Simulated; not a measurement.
# ZrTi (P-6m2): convergence test of the plane-wave cutoff from a Python script

How high a cutoff does ZrTi (P-6m2) need? Wanted for ZrTi (P-6m2): a convergence test of the plane-wave cutoff.

Program: an electronic-structure code, driven from Python. Level of theory: DFT PBEsol, plane waves, PAW. These are calculated values, not measurements.

**1. Starting point**

It takes space group P-6m2 (No. 187, hexagonal). Conventional cell: a = 3.109 Å, b = 3.109 Å, c = 4.920 Å, α = 90.00°, β = 90.00°, γ = 120.00°. Zr (site symmetry -6m2) has 6 Ti at 3.05 Å and 6 Zr at 3.11 Å as nearest neighbours. Ti (site symmetry -6m2) has 6 Zr at 3.05 Å and 6 Ti at 3.11 Å as nearest neighbours.

The script holds or builds the structure itself.

**2. The script**

ecut_zrti.py

```python
# -*- coding: utf-8 -*-
"""Cutoff test for ZrTi."""

import warnings

import dft as az

warnings.simplefilter("ignore", az.DeckWarning)

crystal = (
    az.Lattice.from_parameters(3.108994, 3.108994, 4.920467, alpha=90.0, beta=90.0, gamma=120.0)
    .atom("Zr", (0.0, 0.0, 0.0))
    .atom("Ti", (1 / 3, 2 / 3, 0.5))
)

base = (
    crystal.calculation()
    .functional(az.Functional.PBESOL)
    .kpoints(9, 9, 5, shift=0.5)
    .scf(tolerance=1e-07, max_iterations=80, lower_state_search="off")
    .occupations("Fermi-Dirac", width=0.1)
    .forces()
    .stress()  # GPa
)

rows = []
for value in [250, 350, 450, 550, 650, 750]:
    r = base.basis(value).run(threads=1, pin="off").report
    rows.append((value, r["free_energy_ev"] / len(r["lattice"]["sites"]), r["n_iterations"], sum(r["stress_gpa"][i][i] for i in range(3)) / 3, max(abs(f) for row in r["forces_ev_ang"] for f in row), r["n_pw"]))

print(" cutoff (eV)   F/atom (eV)    iterations       P (GPa)  max component (eV/A)   plane waves")
for row in rows:
    print(f"{str(row[0]):>12s}  {row[1]:12.5f}  {row[2]:12d}  {row[3]:12.3f}  {row[4]:20.4f}  {row[5]:12d}")

# differences from the last row
for row in rows[:-1]:
    shift = 1000 * (row[1] - rows[-1][1])
    print(f"{row[0]}: {shift:+.2f} meV/atom" + ("  (within 5 meV)" if abs(shift) < 5 else ""))
```

**3. The input behind the calls**

The engine receives this input (first run):

```yaml
crystal:
  lattice:
    a: 3.108994
    b: 3.108994
    c: 4.920467
    alpha: 90.0
    beta: 90.0
    gamma: 120.0
  atoms:
    - { symbol: Zr, position: [0.0, 0.0, 0.0] }
    - { symbol: Ti, position: [0.3333333333333333, 0.6666666666666666, 0.5] }
basis:
  ecutwfc: 250.0
kpoints:
  mp_grid:
    grid: [9, 9, 5]
    shift: [0.5, 0.5, 0.5]
hamiltonian:
  xc: pbesol
scf:
  max_iter: 80
  convergence:
    dr2_threshold: 1.0e-07
  lower_state_search: "off"
  occupations:
    method: fermi_dirac
    width: 0.1
output:
  forces: true
  stress: true
```

**4. Running it**

Run with:

```bash
python ecut_zrti.py
```

Standard output:

```text
 cutoff (eV)   F/atom (eV)    iterations       P (GPa)  max component (eV/A)   plane waves
         250   -3300.59344             7        -4.564                0.0081           379
         350   -3301.19016             7        -4.206                0.0075           615
         450   -3301.19581             7        -4.240                0.0074           905
         550   -3301.19613             7        -4.243                0.0074          1201
         650   -3301.19627             7        -4.244                0.0074          1581
         750   -3301.19635             7        -4.245                0.0074          1899
250: +602.91 meV/atom
350: +6.19 meV/atom
450: +0.54 meV/atom  (within 5 meV)
550: +0.23 meV/atom  (within 5 meV)
650: +0.08 meV/atom  (within 5 meV)
```

It took 39 s on 1 thread of Arm Neoverse V2, shared host; peak memory 0.52 GiB.

**5. What changed from run to run**

The engine's inputs for some of the other runs:

Run 3, against run 1:

```diff
@@ -13 +13 @@
-  ecutwfc: 250.0
+  ecutwfc: 450.0
```

Run 5, against run 1:

```diff
@@ -13 +13 @@
-  ecutwfc: 250.0
+  ecutwfc: 650.0
```

Run 6, against run 1:

```diff
@@ -13 +13 @@
-  ecutwfc: 250.0
+  ecutwfc: 750.0
```

**6. Run by run**

The 6 runs, in the order started:

```tsv
run	cutoff (eV)	energy from run 6 (meV/atom)	pressure (GPa)	SCF cycles	CPU time (s)
1	250	602.91	-4.56	7	2.3
2	350	6.19	-4.21	7	3.4
3	450	0.54	-4.24	7	4.3
4	550	0.23	-4.24	7	7
5	650	0.08	-4.24	7	9.3
6	750	0.00	-4.24	7	12
```

Energies are free energies F = E - TS of the smeared occupations. 

**7. Summary of results**

| quantity | value |
| --- | --- |
| runs compared | 6 |
| last run but one, from the last | +0.08 meV/atom |
| within 5 meV/atom of the last run from | 450 |

Runs 1, 2: each has a cutoff under the recommended one, so what rests on them isn't a property of the system. From 450 eV on it stays within 5 meV an atom of the value at 750 eV; the first row (250 eV) is off by 602.9 meV and the last but one by 0.08 meV. The energy falls steadily, as expected when plane waves are added. The pressure moves from -4.56 to -4.24 GPa (the program's stress holds a Pulay correction, so it settles early). The last run costs about 5.2 times the first. Reading the output:
- For a metal this k-point mesh is coarse: on a finer one energies can move by several to tens of meV an atom and pressures by half a GPa or more, differences at one mesh by less.
- The program warned that this SCF threshold is loose for forces or stresses.
- The mesh has less symmetry than the crystal, which the program warned of.
- Pressure is positive in compression.
- This cell is a computed structure, which may not be the phase found in nature.
- Shifts are counted from the last row, which is itself no proven limit.
- The script silences the warnings on its input, which a real study should read.
